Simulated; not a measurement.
# Ti: Hf on the Ti sites, part 2 of 4

Do Ti and Hf mix on the Ti sites of Ti? Both end members and a few ordered cells of 4 atoms are relaxed.

DFT r2SCAN, scalar-relativistic, plane waves, PAW. The steps go on from the part before.

### 5 x = 0.500: Hf on atoms 2 4

Contents of input.yaml:

```yaml
crystal:
  lattice:
    - [-3.0675026241, 0.0, 0.0]
    - [0.0, 0.0, -4.8402380134]
    - [0.0, -5.3130703972, 0.0]
  atoms:
    - { symbol: Ti, position: [0.5, 0.75, 0.1666666667] }
    - { symbol: Hf, position: [0.0, 0.75, 0.6666666667] }
    - { symbol: Ti, position: [0.0, 0.25, 0.3333333333] }
    - { symbol: Hf, position: [0.5, 0.25, 0.8333333333] }
basis:
  ecutwfc: 500
kpoints:
  mp_grid: { grid: [14, 10, 8] }
hamiltonian:
  xc: r2scan
scf:
  occupations: { method: gaussian, width: 0.1 }
output:
  forces: true
  stress: true
  eigenvalues: true
relax:
  adjacent_minimum: "off"
  f_tol: 0.015
  max_steps: 60
  cell: { stress_tol: 0.15 }
```

The run is started by

```console
$ dft run input.yaml --threads 1 --pin off --max-ram 2560MiB --backend cpu --events-out ev --progress --plain --runs-dir out
```

Log:

```text
Warning: RAYON_NUM_THREADS=1 ignored (pool sized by the plan → 1); use --threads N
Engine: dft, x86_64-unknown-linux-gnu
Pseudopotentials: kind: paw
Pseudopotential: Ti, paw, valence charge 12, recommended cutoff 500 eV (meta_gga), Ti.paw
Pseudopotential: Hf, paw, valence charge 26, recommended cutoff 500 eV (meta_gga), Hf.paw
Functional definition: r2SCAN
  parameter k0 = 0.174
  parameter k1 = 0.065
  parameter a1 = 4.9479
  exchange = r2scan_x(k0 = k0, k1 = k1, a1 = a1)
  correlation = r2scan_c
Crystal: 4 atoms, lattice volume = 78.886 Å³
Basis set: ecut = 500 eV, 1989 PW (Γ), exchange–correlation on 96×144×160 points (64 copies of the dense FFT grid, shifted against one another)
Bands: 46, of which v1, the nominal top of the filled ones, is band 38 counted from 1 (37 counted from 0)
Symmetry: 8 space group operations
Space group: Pmmn (ITA 59), of the structure as read, at distance tolerance 4.3e-5 Å
k-points: 240 of 1120
Non-local potential: Ti, projectors of the file, l = 0: 3, l = 1: 2, l = 2: 3, l = 3: 1
Non-local potential: Hf, projectors of the file, l = 0: 3, l = 1: 2, l = 2: 2, l = 3: 3
PAW form: soft (Blöchl's): semilocal exchange-correlation on the pseudo side does not see the compensation charge
PAW frozen core: Ti, regenerated for the run's functional (the file was generated under x = pbe(κ = 0.804, μ = 0.2195149727645171), c = pbe(β = 0.06672455060314922))
PAW frozen core: Hf, regenerated for the run's functional (the file was generated under x = pbe(κ = 0.804, μ = 0.2195149727645171), c = pbe(β = 0.06672455060314922))
PAW one-centre angular grid: Ti, 590 points (default); XC on 160 Gauss nodes
PAW one-centre angular grid: Hf, 974 points (default); XC on 160 Gauss nodes
Initial density: superposition of atomic densities (neutral atoms: chi_scale 0, normalization atom), corrected by the library's trained network
Initial wavefunctions: pseudopotential atomic-orbital guess
Functional: x = r2scan, c = r2scan; τ floored in thin density (d = 2e-4 eV/Å³)
SCF iter   1: F=—  HF=-36474.601485 eV  |F-HF|=—  |Δ(HF+E_count)|=         —  Δρ=1.95e-2  dr2=5.10e-1  dr2_τ=5.12e-2  ethr=1.77e-3  ⟨swp⟩=3.4  Hψ=31745  notcnv=0
preconditioner: auto → Kerker (q_TF=auto, 2.711 Å⁻¹)  [metal: Δε(μ)=0.010 eV  Ē_g=9.929 eV  σ=0.100 eV  W_gap=0.06  n_scr=34 (ndim 8)  ℏωp=27.7 eV  f_vac=0.000  D(μ)=2.77/eV (n_scr^D=20)]
SCF iter   2: F=—  HF=-36474.647653 eV  |F-HF|=—  |Δ(HF+E_count)|=   4.62e-2  Δρ=1.02e-2  dr2=2.22e-1  dr2_τ=2.33e-2  ethr=6.71e-4  ⟨swp⟩=2.4  Hψ=19947  notcnv=0  defer=379
SCF iter   3: F=—  HF=-36474.631806 eV  |F-HF|=—  |Δ(HF+E_count)|=   1.58e-2  Δρ=4.16e-3  dr2=1.49e-2  dr2_τ=6.54e-4  ethr=2.92e-4  ⟨swp⟩=2.0  Hψ=13357  notcnv=0  defer=379
SCF iter   4: F=—  HF=-36474.634662 eV  |F-HF|=—  |Δ(HF+E_count)|=   2.86e-3  Δρ=6.65e-4  dr2=3.59e-4  dr2_τ=6.81e-5  ethr=1.96e-5  ⟨swp⟩=2.8  Hψ=18955  notcnv=0  defer=379
SCF iter   5: F=—  HF=-36474.634786 eV  |F-HF|=—  |Δ(HF+E_count)|=   1.24e-4  Δρ=3.55e-4  dr2=6.52e-5  dr2_τ=1.16e-5  ethr=4.72e-7  ⟨swp⟩=2.0  Hψ=19812  notcnv=0  defer=379
SCF iter   6: F=—  HF=-36474.634717 eV  |F-HF|=—  |Δ(HF+E_count)|=   6.93e-5  Δρ=1.23e-4  dr2=1.22e-5  dr2_τ=3.90e-7  ethr=8.58e-8  ⟨swp⟩=2.0  Hψ=20182  notcnv=0  defer=379
SCF iter   7: F=—  HF=-36474.634719 eV  |F-HF|=—  |Δ(HF+E_count)|=   2.74e-6  Δρ=3.14e-5  dr2=1.08e-6  dr2_τ=4.04e-8  ethr=1.60e-8  ⟨swp⟩=2.0  Hψ=12556  notcnv=0  defer=379
SCF iter   8: F=-36474.634720 eV  HF=-36474.634720 eV  |F-HF|=3.96e-9  |Δ(HF+E_count)|=   1.03e-7  Δρ=9.64e-6  dr2=8.09e-8  dr2_τ=3.45e-9  ethr=1.32e-10  ⟨swp⟩=7.9  Hψ=46079  notcnv=0
SCF 1 converged in 8 iterations: F = -36474.634720 eV  dr2 = 8.09e-8
relax step   1: F+E_penalty+E_count = -36474.63471950 eV  Δ(F+E_penalty+E_count) = +0.000e0 eV  max|allowed force component| = 3.530e-1 eV/Å  Δτ_max = 0.0000 Å  P = +1.254 GPa  Ω = 78.886 Å³  (8 SCF iters, dr2 threshold 1.00e-7 eV, accepted)
Crystal: 4 atoms, lattice volume = 81.155 Å³
Basis set: ecut = 500 eV, 2065 PW (Γ), exchange–correlation on 96×144×160 points (64 copies of the dense FFT grid, shifted against one another)
Initial density: handed on by an earlier stage of this run
Initial wavefunctions: those handed on with the density
iter 1 solved again at ethr=1.53e-3 eV; its pass at ethr=3.10e-3 eV (dr2=1.16e0 eV) is discarded
SCF iter   1: F=—  HF=-36473.996340 eV  |F-HF|=—  |Δ(HF+E_count)|=         —  Δρ=1.93e-2  dr2=1.16e0  dr2_τ=1.60e0  ethr=1.53e-3  ⟨swp⟩=1.0  Hψ=56349  notcnv=0
preconditioner: auto → Kerker (q_TF=auto, 2.699 Å⁻¹)  [metal: Δε(μ)=0.002 eV  Ē_g=9.519 eV  σ=0.100 eV  W_gap=0.01  n_scr=34 (ndim 8)  ℏωp=27.3 eV  f_vac=0.000  D(μ)=3.55/eV (n_scr^D=34)]
SCF iter   2: F=—  HF=-36474.610860 eV  |F-HF|=—  |Δ(HF+E_count)|=   6.15e-1  Δρ=1.15e-2  dr2=1.42e-1  dr2_τ=2.60e-2  ethr=1.53e-3  ⟨swp⟩=2.5  Hψ=16072  notcnv=0  defer=11
SCF iter   3: F=—  HF=-36474.604611 eV  |F-HF|=—  |Δ(HF+E_count)|=   6.25e-3  Δρ=4.11e-3  dr2=4.66e-2  dr2_τ=7.82e-4  ethr=1.87e-4  ⟨swp⟩=2.2  Hψ=15280  notcnv=0  defer=124
SCF iter   4: F=—  HF=-36474.601214 eV  |F-HF|=—  |Δ(HF+E_count)|=   3.40e-3  Δρ=2.08e-3  dr2=1.11e-2  dr2_τ=1.99e-4  ethr=6.13e-5  ⟨swp⟩=2.0  Hψ=17437  notcnv=0  defer=127
SCF iter   5: F=—  HF=-36474.598471 eV  |F-HF|=—  |Δ(HF+E_count)|=   2.74e-3  Δρ=1.08e-3  dr2=2.80e-3  dr2_τ=2.91e-5  ethr=1.46e-5  ⟨swp⟩=2.0  Hψ=14847  notcnv=0  defer=127
SCF iter   6: F=—  HF=-36474.598043 eV  |F-HF|=—  |Δ(HF+E_count)|=   4.28e-4  Δρ=2.64e-4  dr2=1.21e-4  dr2_τ=8.75e-6  ethr=3.68e-6  ⟨swp⟩=2.0  Hψ=16266  notcnv=0  defer=127
SCF iter   7: F=—  HF=-36474.598033 eV  |F-HF|=—  |Δ(HF+E_count)|=   9.77e-6  Δρ=7.72e-5  dr2=9.62e-6  dr2_τ=1.30e-7  ethr=1.60e-7  ⟨swp⟩=2.0  Hψ=16521  notcnv=0  defer=132
SCF iter   8: F=—  HF=-36474.598034 eV  |F-HF|=—  |Δ(HF+E_count)|=   9.05e-7  Δρ=4.02e-5  dr2=3.13e-6  dr2_τ=6.23e-8  ethr=1.27e-8  ⟨swp⟩=2.0  Hψ=20018  notcnv=0  defer=132
SCF iter   9: F=-36474.598033 eV  HF=-36474.598034 eV  |F-HF|=1.72e-7  |Δ(HF+E_count)|=   2.37e-7  Δρ=8.73e-6  dr2=2.10e-7  dr2_τ=4.41e-9  ethr=5.26e-10  ⟨swp⟩=5.9  Hψ=44597  notcnv=0
SCF 2 converged in 9 iterations: F = -36474.598033 eV  dr2 = 2.10e-7
relax step   2: F+E_penalty+E_count = -36474.59803335 eV  Δ(F+E_penalty+E_count) = +3.669e-2 eV  max|allowed force component| = 5.652e-1 eV/Å  Δτ_max = 0.0890 Å  P = -1.837 GPa  Ω = 81.155 Å³  energy of the carried Pulay correction = -7.323e-4 eV  (9 SCF iters, dr2 threshold 4.00e-7 eV, rejected (line search))
Crystal: 4 atoms, lattice volume = 79.797 Å³
Basis set: ecut = 500 eV, 2005 PW (Γ), exchange–correlation on 96×144×160 points (64 copies of the dense FFT grid, shifted against one another)
iter 1 solved again at ethr=4.53e-4 eV; its pass at ethr=3.10e-3 eV (dr2=3.44e-1 eV) is discarded
SCF iter   1: F=—  HF=-36474.353051 eV  |F-HF|=—  |Δ(HF+E_count)|=         —  Δρ=1.04e-2  dr2=3.43e-1  dr2_τ=5.87e-1  ethr=4.53e-4  ⟨swp⟩=1.0  Hψ=50915  notcnv=0
preconditioner: auto → Kerker (q_TF=auto, 2.706 Å⁻¹)  [metal: Δε(μ)=0.023 eV  Ē_g=9.666 eV  σ=0.100 eV  W_gap=0.13  n_scr=34 (ndim 8)  ℏωp=27.6 eV  f_vac=0.000  D(μ)=2.92/eV (n_scr^D=20)]
SCF iter   2: F=—  HF=-36474.655759 eV  |F-HF|=—  |Δ(HF+E_count)|=   3.03e-1  Δρ=4.83e-3  dr2=2.45e-2  dr2_τ=5.60e-3  ethr=4.52e-4  ⟨swp⟩=2.1  Hψ=19188  notcnv=0
SCF iter   3: F=—  HF=-36474.655679 eV  |F-HF|=—  |Δ(HF+E_count)|=   7.98e-5  Δρ=2.41e-3  dr2=1.92e-2  dr2_τ=3.18e-4  ethr=3.22e-5  ⟨swp⟩=3.0  Hψ=21098  notcnv=0
SCF iter   4: F=—  HF=-36474.653738 eV  |F-HF|=—  |Δ(HF+E_count)|=   1.94e-3  Δρ=9.09e-4  dr2=1.19e-3  dr2_τ=4.32e-5  ethr=2.53e-5  ⟨swp⟩=2.0  Hψ=12415  notcnv=0
SCF iter   5: F=—  HF=-36474.653513 eV  |F-HF|=—  |Δ(HF+E_count)|=   2.24e-4  Δρ=3.24e-4  dr2=1.19e-4  dr2_τ=3.41e-6  ethr=1.56e-6  ⟨swp⟩=2.0  Hψ=16349  notcnv=0
SCF iter   6: F=—  HF=-36474.653506 eV  |F-HF|=—  |Δ(HF+E_count)|=   7.53e-6  Δρ=1.54e-4  dr2=1.82e-5  dr2_τ=1.94e-6  ethr=1.57e-7  ⟨swp⟩=2.0  Hψ=18650  notcnv=0
SCF iter   7: F=—  HF=-36474.653502 eV  |F-HF|=—  |Δ(HF+E_count)|=   4.27e-6  Δρ=4.31e-5  dr2=1.58e-6  dr2_τ=1.05e-7  ethr=2.40e-8  ⟨swp⟩=2.0  Hψ=20180  notcnv=0
SCF iter   8: F=—  HF=-36474.653497 eV  |F-HF|=—  |Δ(HF+E_count)|=   4.94e-6  Δρ=1.77e-5  dr2=5.69e-7  dr2_τ=2.44e-8  ethr=2.08e-9  ⟨swp⟩=2.0  Hψ=20188  notcnv=0
SCF iter   9: F=—  HF=-36474.653497 eV  |F-HF|=—  |Δ(HF+E_count)|=   3.73e-8  Δρ=4.94e-6  dr2=6.06e-8  dr2_τ=1.64e-9  ethr=7.49e-10  ⟨swp⟩=2.0  Hψ=12065  notcnv=0
SCF iter  10: F=—  HF=-36474.653497 eV  |F-HF|=—  |Δ(HF+E_count)|=   2.23e-9  Δρ=1.04e-6  dr2=1.36e-9  dr2_τ=9.00e-11  ethr=7.98e-11  ⟨swp⟩=1.8  Hψ=11592  notcnv=0
SCF iter  11: F=-36474.653497 eV  HF=-36474.653497 eV  |F-HF|=2.91e-11  |Δ(HF+E_count)|=  2.91e-11  Δρ=2.23e-7  dr2=2.85e-11  dr2_τ=4.19e-12  ethr=1.00e-12  ⟨swp⟩=5.1  Hψ=41315  notcnv=0
the search or the solves at the SCF's close seem to have found levels that the self-consistency loop had missed (the run counts 2). By its estimate they hold under 1e-12 electrons; where the run keeps them, the occupations were computed again with them
SCF 3 converged in 11 iterations: F = -36474.653497 eV  dr2 = 2.85e-11
relax step   3: F+E_penalty+E_count = -36474.65349665 eV  Δ(F+E_penalty+E_count) = -1.878e-2 eV  max|allowed force component| = 2.001e-2 eV/Å  Δτ_max = 0.0343 Å  P = -0.165 GPa  Ω = 79.797 Å³  energy of the carried Pulay correction = -2.966e-4 eV  (11 SCF iters, accepted)
Crystal: 4 atoms, lattice volume = 79.683 Å³
Basis set: ecut = 500 eV, 2001 PW (Γ), exchange–correlation on 96×144×160 points (64 copies of the dense FFT grid, shifted against one another)
iter 1 solved again at ethr=7.83e-7 eV; its pass at ethr=3.10e-3 eV (dr2=5.95e-4 eV) is discarded
SCF iter   1: F=—  HF=-36474.653051 eV  |F-HF|=—  |Δ(HF+E_count)|=         —  Δρ=4.49e-4  dr2=5.97e-4  dr2_τ=9.64e-4  ethr=7.83e-7  ⟨swp⟩=1.1  Hψ=38436  notcnv=0
preconditioner: auto → Kerker (q_TF=auto, 2.707 Å⁻¹)  [metal: Δε(μ)=0.002 eV  Ē_g=9.590 eV  σ=0.100 eV  W_gap=0.01  n_scr=34 (ndim 8)  ℏωp=27.6 eV  f_vac=0.000  D(μ)=2.86/eV (n_scr^D=20)]
SCF iter   2: F=—  HF=-36474.653688 eV  |F-HF|=—  |Δ(HF+E_count)|=   6.36e-4  Δρ=2.41e-4  dr2=5.92e-5  dr2_τ=1.23e-5  ethr=7.83e-7  ⟨swp⟩=2.0  Hψ=17288  notcnv=0
SCF iter   3: F=—  HF=-36474.653679 eV  |F-HF|=—  |Δ(HF+E_count)|=   9.09e-6  Δρ=1.02e-4  dr2=2.81e-5  dr2_τ=4.93e-7  ethr=7.79e-8  ⟨swp⟩=2.5  Hψ=16551  notcnv=0
SCF iter   4: F=—  HF=-36474.653677 eV  |F-HF|=—  |Δ(HF+E_count)|=   1.72e-6  Δρ=5.89e-5  dr2=8.23e-6  dr2_τ=7.40e-8  ethr=3.70e-8  ⟨swp⟩=1.1  Hψ=11512  notcnv=0
SCF iter   5: F=—  HF=-36474.653676 eV  |F-HF|=—  |Δ(HF+E_count)|=   1.31e-6  Δρ=2.38e-5  dr2=1.25e-6  dr2_τ=9.73e-9  ethr=1.08e-8  ⟨swp⟩=2.3  Hψ=15932  notcnv=0
SCF iter   6: F=-36474.653675 eV  HF=-36474.653675 eV  |F-HF|=3.23e-8  |Δ(HF+E_count)|=   1.95e-7  Δρ=1.01e-5  dr2=1.10e-7  dr2_τ=5.62e-9  ethr=1.64e-10  ⟨swp⟩=3.2  Hψ=41874  notcnv=0
SCF 4 converged in 6 iterations: F = -36474.653675 eV  dr2 = 1.10e-7
relax step   4: F+E_penalty+E_count = -36474.65367535 eV  Δ(F+E_penalty+E_count) = -1.787e-4 eV  max|allowed force component| = 2.467e-3 eV/Å  Δτ_max = 0.0020 Å  P = -0.004 GPa  Ω = 79.683 Å³  energy of the carried Pulay correction = -2.596e-4 eV  (6 SCF iters, dr2 threshold 1.25e-7 eV, accepted)
Initial wavefunctions: pseudopotential atomic-orbital guess (no wavefunctions were taken with the density)
iter 1 solved again at ethr=7.64e-9 eV; its pass at ethr=3.10e-3 eV (dr2=5.80e-6 eV) is discarded
SCF iter   1: F=—  HF=-36474.653941 eV  |F-HF|=—  |Δ(HF+E_count)|=         —  Δρ=4.43e-5  dr2=1.86e-7  dr2_τ=4.45e-7  ethr=7.64e-9  ⟨swp⟩=3.9  Hψ=69306  notcnv=0
preconditioner: auto → Kerker (q_TF=auto, 2.707 Å⁻¹)  [metal: Δε(μ)=0.005 eV  Ē_g=9.588 eV  σ=0.100 eV  W_gap=0.03  n_scr=34 (ndim 8)  ℏωp=27.6 eV  f_vac=0.000  D(μ)=2.86/eV (n_scr^D=20)]
SCF iter   2: F=—  HF=-36474.653944 eV  |F-HF|=—  |Δ(HF+E_count)|=   2.77e-6  Δρ=2.30e-5  dr2=7.92e-8  dr2_τ=1.26e-7  ethr=2.44e-10  ⟨swp⟩=2.0  Hψ=16348  notcnv=0
SCF iter   3: F=—  HF=-36474.653945 eV  |F-HF|=—  |Δ(HF+E_count)|=   1.23e-6  Δρ=3.83e-6  dr2=2.14e-8  dr2_τ=1.16e-9  ethr=1.04e-10  ⟨swp⟩=2.0  Hψ=18656  notcnv=0
SCF iter   4: F=—  HF=-36474.653945 eV  |F-HF|=—  |Δ(HF+E_count)|=   3.71e-9  Δρ=1.85e-6  dr2=2.05e-9  dr2_τ=6.32e-10  ethr=2.81e-11  ⟨swp⟩=2.2  Hψ=13540  notcnv=0
SCF iter   5: F=-36474.653945 eV  HF=-36474.653945 eV  |F-HF|=4.37e-11  |Δ(HF+E_count)|=   5.13e-9  Δρ=6.04e-7  dr2=3.46e-10  dr2_τ=4.78e-11  ethr=1.00e-12  ⟨swp⟩=2.9  Hψ=43734  notcnv=0
SCF 5 converged in 5 iterations: F = -36474.653945 eV  dr2 = 3.46e-10
relax step   5: F+E_penalty+E_count = -36474.65394490 eV  Δ(F+E_penalty+E_count) = -2.696e-4 eV  max|allowed force component| = 2.308e-3 eV/Å  Δτ_max = 0.0000 Å  P = -0.002 GPa  Ω = 79.683 Å³  stress off target by 9.21e-3 GPa  SCF on the basis re-selected at this cell (its energy is not comparable with the rows above)  (5 SCF iters)
basis re-selected at this cell: Δ(F+E_penalty+E_count) = -2.696e-4 eV, ΔP = +0.002 GPa vs the last step (what re-selecting the basis moved, of the pressure what is left beyond the Pulay correction that the steps carried, after the strain that the cell walked since its last selection, with what the two solves' SCF thresholds leave and, on support functions, any second-order correction that the steps lacked; it is no measure of the basis error at this ecutwfc). This SCF's stress stands 9.21e-3 GPa from its target on what of the cell is left free (relax.cell.stress_tol is 1.50e-1 GPa) and its largest allowed force component is 2.31e-3 eV/Å (relax.f_tol is 1.50e-2 eV/Å): within both
SCF converged after 5 iterations
Free energy (F): -36474.653945 eV
Harris-Foulkes:  -36474.653945 eV  (|F-HF|=4.37e-11)
Internal energy: -36474.639657 eV  (E = F + TS)
E sigma→0 (E₀):  -36474.646801 eV
Entropy (-TS):   -0.014287 eV (-3.572 meV/atom)
Fermi energy:    16.950294 eV
--- Per-component energies (eV) ---
  E_band       = -360.349606
  E_kinetic    = 1394.877537
  E_local      = -12981.349498  (includes V_loc(G=0)·N_el)
  E_nonlocal   = -2482.428354
  E_hartree    = 6017.731832
  E_xc         = -752.999673
  E_vxc        = -852.868836  (∫ρ·V_xc dr)
  E_paw        = -16018.673256  (= ΣΔE_a)
  E_vpaw       = 2478.665086  (= ΣTr[D̂ρ^β])
  E_aug_tail   = 0.000182  (compensation charges beyond the density's cutoff)
  E_vtau       = 47.291552  (kinetic-family band-sum trace: ∫τ·v_τ [+ j·A + Jᵃ·Aᵃ] dr)
  E_ewald      = -11651.934557
  E_core_change = 0.136129  (= ΣΔE_core)
  E_smearing   = -0.014287  (= −TS)
  E_closure    = 0.000000  (closes the sum)
  Σ components = -36474.653945   (vs F -36474.653945, Δ=0.00e0)
--- Forces (eV/Å), atoms counted from 1 ---
  atom   1  Ti    -0.00000000    -0.00083982    -0.00000000
  atom   2  Hf    -0.00000000    -0.00230778    -0.00000000
  atom   3  Ti     0.00000000     0.00083982     0.00000000
  atom   4  Hf     0.00000000     0.00230778     0.00000000
  max |Σ_I F_I| component: 0.00e0 eV/Å
--- Stress (GPa, compression-positive) ---
        0.002013      -0.000000      -0.000000
       -0.000000       0.001204      -0.000000
       -0.000000      -0.000000      -0.009213
  P = ⅓ Tr σ = -0.0020 GPa (-0.020 kbar)
--- Band table (eV; the first three rows and the last of 240) ---
  k-point 0: bands = ["-46.5208", "-46.4430", "-42.4301", "-42.3742", "-17.8025", "-17.6169", "-17.5868", "-17.5006", "-17.4701", "-17.4026", "-14.9891", "-14.4997", "-14.4839", "-14.3433", "-14.2058", "-14.1130", "5.0254", "5.0631", "5.0693", "5.0718", "5.0779", "5.0885", "5.0909", "5.0943", "5.0947", "5.0981", "5.1051", "5.1066", "5.1382", "5.1460", "9.6628", "13.4550", "14.0582", "14.4666", "14.9030", "16.0880", "17.2869", "17.5865", "17.8381", "17.8824", "17.9553", "17.9821", "18.3783", "18.4910", "18.8343", "19.1851"]
  k-point 1: bands = ["-46.5208", "-46.4431", "-42.4302", "-42.3742", "-17.8019", "-17.6134", "-17.5852", "-17.5004", "-17.4705", "-17.4025", "-14.9898", "-14.5032", "-14.4884", "-14.3437", "-14.2053", "-14.1131", "5.0253", "5.0631", "5.0690", "5.0718", "5.0778", "5.0886", "5.0908", "5.0944", "5.0944", "5.0981", "5.1050", "5.1065", "5.1380", "5.1459", "9.7754", "13.5129", "13.8070", "14.6234", "14.9641", "16.1014", "17.1838", "17.6204", "17.6942", "17.8444", "17.9193", "18.0521", "18.4431", "18.5158", "18.7762", "19.0958"]
  k-point 2: bands = ["-46.5207", "-46.4431", "-42.4304", "-42.3741", "-17.8004", "-17.6047", "-17.5815", "-17.4999", "-17.4717", "-17.4024", "-14.9916", "-14.5120", "-14.4989", "-14.3447", "-14.2041", "-14.1133", "5.0252", "5.0632", "5.0684", "5.0717", "5.0777", "5.0886", "5.0908", "5.0939", "5.0945", "5.0980", "5.1048", "5.1062", "5.1376", "5.1458", "10.0979", "13.1334", "13.8429", "14.8812", "15.1423", "16.1521", "16.8510", "17.2877", "17.7132", "17.8525", "17.9508", "18.1467", "18.4159", "18.6167", "18.7834", "18.9156"]
  k-point 239: bands = ["-46.4505", "-46.4505", "-42.3821", "-42.3821", "-17.7676", "-17.7676", "-17.5739", "-17.5739", "-17.5077", "-17.5077", "-14.9763", "-14.9763", "-14.4376", "-14.4376", "-14.3466", "-14.3466", "5.0558", "5.0558", "5.0716", "5.0716", "5.0790", "5.0790", "5.0862", "5.0862", "5.0978", "5.0978", "5.1079", "5.1079", "5.1363", "5.1363", "13.6591", "13.6591", "14.0350", "14.0350", "16.0188", "16.0188", "16.0249", "16.0249", "17.9356", "17.9356", "18.3041", "18.3041", "18.8434", "18.8434", "19.4712", "19.4712"]
--- Relaxed structure (4 steps of the walk, 3 accepted, 1 SCFs on fresh bases) ---
  F+E_penalty+E_count = -36474.65394490 eV   max|allowed force component| = 2.308e-3 eV/Å   (the final SCF, on the basis selected at the relaxed cell)
  cell:  # Å, volume = 79.6829 Å³
    - [-3.0857699406916175, 0.0, 0.0]
    - [0.0, 0.0, -4.864579957616727]
    - [0.0, -5.308311175813507, 0.0]
  atoms:
    - { symbol: Ti, position: [0.5, 0.75, 0.16950046849478864] }
    - { symbol: Hf, position: [0.0, 0.75, 0.6605780668306539] }
    - { symbol: Ti, position: [0.0, 0.25000000000000006, 0.3304995315052114] }
    - { symbol: Hf, position: [0.5, 0.25000000000000006, 0.8394219331693461] }
```

It took 16 min on 1 thread of Intel Xeon at 2.50GHz (Skylake/Cascade Lake), shared host; peak memory 1.1 GiB.

Step by step:

| step | energy from step 1 (eV/cell) | largest force component (eV/Å) | pressure (GPa) | volume (Å³) |
| --- | --- | --- | --- | --- |
| 1 | 0.0000 | 0.3530 | 1.25 | 78.89 |
| 2 | 0.0367 | 0.5652 | -1.84 | 81.16 |
| 3 | -0.0188 | 0.0200 | -0.17 | 79.80 |
| 4 | -0.0190 | 0.0025 | 0.00 | 79.68 |
| 5 | -0.0192 | 0.0023 | 0.00 | 79.68 |

Step 1 is the start. Step 5 repeats the geometry before it on a plane-wave basis chosen anew for that cell, so its energy need not be comparable with the rows above. Step 2 was tried and not accepted.

|  | before | after | change |
| --- | --- | --- | --- |
| a (Å) | 3.068 | 3.086 | +0.6 % |
| b (Å) | 4.840 | 4.865 | +0.5 % |
| c (Å) | 5.313 | 5.308 | -0.1 % |
| volume (Å³/atom) | 19.72 | 19.92 | +1.0 % |
| shortest distance (Å) | 2.999 | 2.998 | 0.0 % |
| space group (0.01 Å) | Pmmn | Pmmn | same |

The run keeps the 8 symmetry operations of the start, so it could not have lowered the symmetry.

(Continued in part 3 of 4.)
